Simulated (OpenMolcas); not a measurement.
# V²⁺ among point charges: CASSCF levels and susceptibility, part 2 of 2

How does a field of 3 point charges split the states of V²⁺, and what χT follows?

OpenMolcas 26.06; ANO-RCC-VDZP, DKH2, active space 3 electrons in 5 orbitals (3d), orbitals: per spin and parity. Surroundings: 3 point charges of -3 e arranged as a planar triangle (D3h), 1.87 Å from the ion. The active orbitals were held to one l. Earlier steps stand in the parts before.

**5. State interaction with spin-orbit coupling**

Input file a.inp:

```
&RASSI
NrOfJobIphs=2 10 40
1 2 3 4 5 6 7 8 9 10
1 2 3 4 5 6 7 8 9 10 11 12 13 14 15 16 17 18 19 20 21 22 23 24 25 26 27
28 29 30 31 32 33 34 35 36 37 38 39 40
IphNames
JOB001
JOB002
EJob
SpinOrbit
DIPRint=1.0
SOCoupling=1000.0
Subsets=2
Property=9
'ANGMOM' 1 'ANGMOM' 2 'ANGMOM' 3 'MLTPL  1' 1 'MLTPL  1' 2 'MLTPL  1' 3
'AMFI' 1 'AMFI' 2 'AMFI' 3
SOProperty=3
'ANGMOM' 1 'ANGMOM' 2 'ANGMOM' 3
```

Standard output:

```text
SPIN-FREE ENERGIES:
  (Shifted by EMIN (a.u.) =       -952.6183911702)

 SF State       Relative EMIN(au)   Rel lowest level(eV)    D:o, cm**(-1)      L_eff

     1             0.0000000000        0.0000000000              0.0000         1.8
    11             0.0482855902        1.3139178445          10597.4621         3.9
    12             0.0482855924        1.3139179053          10597.4626         3.9
     2             0.0511804700        1.3926915382          11232.8148         3.0
     3             0.0511804700        1.3926915382          11232.8148         3.0
     4             0.0513775882        1.3980553973          11276.0772         3.0
     5             0.0513776163        1.3980561619          11276.0834         3.0
    13             0.0539160764        1.4671311807          11833.2110         4.5
    14             0.0617226355        1.6795584756          13546.5527         3.6
    15             0.0617226371        1.6795585179          13546.5530         3.6
     6             0.0693411719        1.8868694109          15218.6281         2.7
     7             0.0693411768        1.8868695439          15218.6292         2.7
    16             0.0756151591        2.0575933010          16595.6092         3.6
    17             0.0788532999        2.1457076011          17306.2989         3.4
    18             0.0788533058        2.1457077596          17306.3002         3.4
    19             0.1167222600        3.1761744995          25617.5750         4.3
    20             0.1167222600        3.1761744995          25617.5750         4.3
    21             0.1191482383        3.2421887337          26150.0157         3.9
    22             0.1191482395        3.2421887651          26150.0159         3.9
    23             0.1220660822        3.3215873091          26790.4084         4.4
    24             0.1220660822        3.3215873091          26790.4084         4.4
    25             0.1256435374        3.4189348260          27575.5691         3.0
    26             0.1256435380        3.4189348412          27575.5692         3.0
    27             0.1391002443        3.7851104743          30528.9748         3.8
    28             0.1391002496        3.7851106175          30528.9760         3.8
    29             0.1418058620        3.8587340835          31122.7893         2.2
    30             0.1523944095        4.1468631374          33446.7068         4.3
    31             0.1523944095        4.1468631374          33446.7068         4.3
    32             0.1650010353        4.4899069038          36213.5414         2.9
    33             0.1650010392        4.4899070097          36213.5423         2.9
    34             0.1671854939        4.5493490482          36692.9746         2.0
     8             0.1813650628        4.9351947761          39805.0303         2.5
    35             0.1970235685        5.3612844215          43241.6751         2.8
    36             0.1970235889        5.3612849769          43241.6795         2.8
     9             0.2055339724        5.5928643103          45109.4928         1.5
    10             0.2055339792        5.5928644934          45109.4943         1.5
    37             0.2453017961        6.6750019205          53837.5213         4.7
    38             0.2453017961        6.6750019205          53837.5213         4.7
    39             0.2478524403        6.7444084862          54397.3230         5.0
    40             0.2478524403        6.7444084862          54397.3230         5.0
Eigenvalues of complex Hamiltonian:
   -----------------------------------
  (Shifted by EMIN (a.u.) =       -952.6183911702)

 SO State       Relative EMIN(au)   Rel lowest level(eV)    D:o, cm**(-1)     J-value

     1            -0.0000284516        0.0000000000              0.0000         2.1
     2            -0.0000284516        0.0000000000              0.0000         2.1
     3            -0.0000208329        0.0002073157              1.6721         2.4
     4            -0.0000208329        0.0002073157              1.6721         2.4
     5             0.0478746993        1.3035111432          10513.5264         3.8
     6             0.0478746993        1.3035111432          10513.5264         3.8
     7             0.0482978165        1.3150247464          10606.3899         3.7
     8             0.0482978165        1.3150247464          10606.3899         3.7
     9             0.0496583047        1.3520455187          10904.9825         1.3
    10             0.0496583047        1.3520455187          10904.9825         1.3
    11             0.0504387510        1.3732825433          11076.2707         1.4
    12             0.0504387510        1.3732825433          11076.2707         1.4
    13             0.0506744639        1.3796966186          11128.0037         2.7
    14             0.0506744639        1.3796966186          11128.0037         2.7
    15             0.0512598536        1.3956258829          11256.4819         3.1
    16             0.0512598536        1.3956258829          11256.4819         3.1
    17             0.0513357968        1.3976924028          11273.1495         1.5
    18             0.0513357968        1.3976924028          11273.1495         1.5
    19             0.0519336091        1.4139597039          11404.3541         3.3
    20             0.0519336091        1.4139597039          11404.3541         3.3
    21             0.0524384180        1.4276962548          11515.1469         1.7
    22             0.0524384180        1.4276962548          11515.1469         1.7
    23             0.0525586730        1.4309685609          11541.5398         3.0
    24             0.0525586730        1.4309685609          11541.5398         3.0
    25             0.0538902655        1.4672030375          11833.7906         4.6
    26             0.0538902655        1.4672030375          11833.7906         4.6
    27             0.0617327693        1.6806084369          13555.0212         3.2
    28             0.0617327693        1.6806084369          13555.0212         3.2
    29             0.0617797364        1.6818864777          13565.3293         3.1
    30             0.0617797364        1.6818864777          13565.3293         3.1
    31             0.0686725896        1.8694505676          15078.1357         2.8
    32             0.0686725896        1.8694505676          15078.1357         2.8
    33             0.0691279035        1.8818402892          15178.0655         3.1
    34             0.0691279035        1.8818402892          15178.0655         3.1
    35             0.0695422962        1.8931164894          15269.0142         3.1
    36             0.0695422962        1.8931164894          15269.0142         3.1
    37             0.0699353200        1.9038112139          15355.2730         2.8
    38             0.0699353200        1.9038112139          15355.2730         2.8
    39             0.0757387149        2.0617296332          16628.9709         3.7
    40             0.0757387149        2.0617296332          16628.9709         3.7
    41             0.0785544254        2.1383490181          17246.9480         3.3
Weights of the five most important spin-orbit-free states for each spin-orbit state.

 SO State  Total energy (au)           Spin-free states, spin, and weights
 -------------------------------------------------------------------------------------------------------
    1        -0.000028       1 1.5  0.9996   11 0.5  0.0001   12 0.5  0.0001   17 0.5  0.0001   18 0.5  0.0001
    2        -0.000028       1 1.5  0.9996   11 0.5  0.0001   12 0.5  0.0001   17 0.5  0.0001   18 0.5  0.0001
    3        -0.000021       1 1.5  0.9997    7 1.5  0.0001    6 1.5  0.0001   16 0.5  0.0000   12 0.5  0.0000
    4        -0.000021       1 1.5  0.9997    7 1.5  0.0001    6 1.5  0.0001   16 0.5  0.0000   12 0.5  0.0000
    5         0.047875      11 0.5  0.4852   12 0.5  0.4852    4 1.5  0.0110    5 1.5  0.0110    3 1.5  0.0020
    6         0.047875      11 0.5  0.4852   12 0.5  0.4852    4 1.5  0.0110    5 1.5  0.0110    3 1.5  0.0020
    7         0.048298      12 0.5  0.4442   11 0.5  0.4442    4 1.5  0.0549    5 1.5  0.0549   16 0.5  0.0009
    8         0.048298      12 0.5  0.4442   11 0.5  0.4442    4 1.5  0.0549    5 1.5  0.0549   16 0.5  0.0009
    9         0.049658       3 1.5  0.4405    2 1.5  0.4405    4 1.5  0.0508    5 1.5  0.0508   12 0.5  0.0063
   10         0.049658       3 1.5  0.4405    2 1.5  0.4405    4 1.5  0.0508    5 1.5  0.0508   12 0.5  0.0063
   11         0.050439       3 1.5  0.4046    2 1.5  0.4046    4 1.5  0.0943    5 1.5  0.0943   15 0.5  0.0010
   12         0.050439       3 1.5  0.4046    2 1.5  0.4046    4 1.5  0.0943    5 1.5  0.0943   15 0.5  0.0010
```

Time for these steps: 9.2 s (1 thread, shared host).

States without spin-orbit coupling:

| state | degeneracy | E (cm-1) | free-ion L (%) |
| --- | --- | --- | --- |
| 4A2 | 1 | 0 | P (69) |
| 2E | 2 | 10597 | H (44) |
| quartet | 2 | 11233 | F (100) |
| 4E | 2 | 11276 | F (100) |
| 2A2 | 1 | 11833 | H (76) |
| 2E | 2 | 13547 | H (34) |
| 4E | 2 | 15219 | F (80) |
| 2A1 | 1 | 16596 | G (81) |
| 2E | 2 | 17306 | H (26) |
| 2E | 2 | 25618 | G (67) |
| 2E | 2 | 26150 | G (89) |
| doublet | 2 | 26790 | G (62) |
| 2E | 2 | 27576 | G (48) |
| 2E | 2 | 30529 | H (53) |
| 2A2 | 1 | 31123 | P (69) |
| doublet | 2 | 33447 | H (52) |
| 2E | 2 | 36214 | D (64) |
| 2A1 | 1 | 36693 | D (99) |
| 4A2 | 1 | 39805 | F (69) |
| 2E | 2 | 43242 | D (45) |
| 4E | 2 | 45109 | P (80) |
| 2E | 2 | 53838 | H (67) |
| 2E | 2 | 54397 | H (100) |
| 2E | 2 | 59196 | F (41) |

With spin-orbit coupling:

```csv
E (cm-1),Degeneracy,Label,2S+1,g
0.0,2,E3/2,4,0.00 0.00 6.01
1.7,2,E1/2,4,2.00 3.97 3.97
10514,2,E3/2,2,0.00 0.00 3.94
10606,2,E1/2,2,0.22 0.29 0.29
10905,2,E3/2,4,0.00 0.00 0.26
11076,2,E1/2,4,0.00 0.00 4.38
11128,2,E1/2,4,0.05 0.05 1.78
11256,2,E3/2,4,0.00 0.00 1.81
11273,2,E1/2,4,0.00 0.00 8.42
11404,2,E1/2,4,0.00 0.00 5.63
11515,2,E3/2,4,0.00 0.00 12.01
11542,2,E1/2,4,0.00 0.00 9.58
11834,2,E1/2,2,1.63 1.63 2.00
13555,2,E3/2,2,0.00 0.00 2.00
13565,2,E1/2,2,0.00 0.00 6.00
15078,2,E1/2,4,0.72 0.72 3.94
15178,2,E1/2,4,0.04 0.71 0.71
15269,2,E3/2,4,0.00 0.00 4.00
15355,2,E1/2,4,0.00 0.00 8.00
16629,2,E1/2,2,2.00 2.43 2.43
17247,2,E1/2,2,0.01 0.46 0.46
17397,2,E3/2,2,0.00 0.00 4.00
25424,2,E1/2,2,0.00 0.00 6.00
25823,2,E3/2,2,0.00 0.00 10.00
```

The table of states holds 24 of 29 computed; the rest, higher up, is left out. Labels of spin-orbit levels are those of the rotation subgroup (D3 for D3h). Principal g values are given for doublets only; a zero marks a field direction without first-order Zeeman splitting.

Powder χT (cm³ K/mol): 1.78 at 2 K, 1.84 at 5 K, 1.85 at 10 K, 1.86 at 20 K, 1.86 at 50 K, 1.86 at 100 K, 1.86 at 150 K, 1.87 at 200 K, 1.87 at 250 K, 1.87 at 300 K.

**6. Summary of results**

This closing draws on all 2 parts.

```
                                            quantity                              value
                                              method                             CASSCF
                              spin-free ground state    4A2, 1-fold in its orbital part
first state of the same spin within the active space              quartet at 11200 cm⁻¹
                                        lowest level  2-fold E3/2, g = 0.00, 0.00, 6.01
                                          next level                           1.7 cm⁻¹
                                         χT at 300 K                     1.87 cm³ K/mol
                           effective moment at 300 K                            3.87 μB
```

**Reading.** The spin-free ground state (4A2) comes to 69 % from free-ion P terms and keeps the highest spin of the shell. χT at 300 K is 1.87, against 1.88 cm³ K/mol for the spin alone; near agreement at one temperature doesn't show that the orbital moment is quenched. The field of point charges can differ much from that of real complexes. This is an electrostatic model: the charges have no orbitals.

The OpenMolcas run behind this took 9.2 s of wall time on one thread (processor not recorded). The command was `OMP_NUM_THREADS=1 MOLCAS_MEM=1689 MOLCAS_PROJECT=a pymolcas a.inp > a.log`.
